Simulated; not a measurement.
# LaNi2Ge2: elastic constants

This session takes LaNi2Ge2 and sets out to relax the cell, tighten the relaxation for response calculations and compute the elastic constants.

Method: DFT r2SCAN, scalar-relativistic, plane waves, PAW.

### 1 Starting point

Symmetry: I4/mmm, No. 139, tetragonal system. Conventional cell: a = 4.184 Å, b = 4.184 Å, c = 9.882 Å, α = 90.00°, β = 90.00°, γ = 90.00°. Around La (site symmetry 4/mmm) lie 8 Ni at 3.24 Å and 10 Ge at 3.25 to 3.59 Å. Around Ni (site symmetry -4m2) lie 4 Ge at 2.37 Å. Around Ge (site symmetry 4mm) lie 4 Ni at 2.37 Å and 1 Ge at 2.70 Å.

As a file:

```
La Ni Ge
1.0
    -2.09217    2.09217    4.94078
     2.09217   -2.09217    4.94078
     2.09217    2.09217   -4.94078
La Ni Ge
1 2 2
Direct
  0.00000 0.00000 0.00000
  0.25000 0.75000 0.50000
  0.75000 0.25000 0.50000
  0.63661 0.63661 0.00000
  0.36339 0.36339 0.00000
```

Source of the structure: the Materials Project (structure only).

(A quick probe on a coarse mesh, which set the mesh and smearing, is not shown.)

### 3 The relaxation

input.yaml reads:

```yaml
crystal:
  lattice:
    - [-2.0921672571, 2.0921672571, 4.9407751216]
    - [2.0921672571, -2.0921672571, 4.9407751216]
    - [2.0921672571, 2.0921672571, -4.9407751216]
  atoms:
    - { symbol: La, position: [0.0, 0.0, 0.0] }
    - { symbol: Ni, position: [0.25, 0.75, 0.5] }
    - { symbol: Ni, position: [0.75, 0.25, 0.5] }
    - { symbol: Ge, position: [0.63660588, 0.63660588, 0.0] }
    - { symbol: Ge, position: [0.36339412, 0.36339412, 0.0] }
basis:
  ecutwfc: 500
kpoints:
  mp_grid: { grid: [12, 12, 12] }
hamiltonian:
  xc: r2scan
scf:
  occupations: { method: gaussian, width: 0.1 }
output:
  forces: true
  stress: true
  eigenvalues: true
  write_density: true
  write_potential: true
  elf: true
  volumetric_format: npy
relax:
  adjacent_minimum: "off"
  f_tol: 0.005
  max_steps: 80
  cell: { stress_tol: 0.05 }
```

On the command line:

```
$ dft run input.yaml --threads 2 --pin off --max-ram 5120MiB --backend cpu --events-out ev --progress --plain --runs-dir out
```

The session goes on with these runs: tight relaxation for the response runs, with the smearing for a metal; elastic constants, atoms relaxed.

Q: Predict the outcome of this session. Wanted: relaxed cell; volume.

The runs gave:

```
                   quantity                                                                      value
relaxed cell (conventional)  a = 4.177 Å, b = 4.177 Å, c = 9.949 Å, α = 90.00°, β = 90.00°, γ = 90.00°
       space group (0.01 Å)                                                           I4/mmm (No. 139)
                     volume                                                              17.36 Å³/atom
```

**Reading.** The volume hardly moved (+0.3 %). Measured lattice constant a of LaNi2Ge2: 4.18586 Å (300 K; powder; “Structural, Thermal, Magnetic and Electronic Transport Properties of the LaNi2(Ge1-xPx)2 System”, 2011, arxiv:1112.1864). This calculation gives 4.177 Å (-0.2 %). A measured lattice constant c of LaNi2Ge2 is 9.9042 Å (300 K; powder; “Structural, Thermal, Magnetic and Electronic Transport Properties of the LaNi2(Ge1-xPx)2 System”, 2011, arxiv:1112.1864); the calculated 9.949 Å misses it by +0.5 %. That is the cell relaxed with r2SCAN, without thermal expansion or zero-point motion. 1 run did not end normally (timeout), so the aim is met only in part. The cell is at rest to the tight thresholds. No response run is part of this session. Spin-orbit coupling is left out for La. Spin polarisation is off in the runs that give these values; a magnetic solution could lie lower.

**Sources of the measured values.**

“Structural, Thermal, Magnetic and Electronic Transport Properties of the LaNi2(Ge1-xPx)2 System”, 2011, arxiv:1112.1864 reports, for a powder of LaNi2Ge2 at 300 K: lattice constant a 4.18586 ± 0.00004 Å; lattice constant c 9.9042 ± 0.0001 Å.

Run times: 4 timed runs behind this (inputs of 5 atoms; 1 unconverged or failed) lasted 32 s to 2 h of wall time each, on 2 threads of AMD EPYC (Zen 3). Of these: r2SCAN single point, 32 s; r2SCAN cell relaxation (2 runs), 8 to 8.8 min each. Each time covers all that its run computed. The hosts were shared, and the program was a development build.
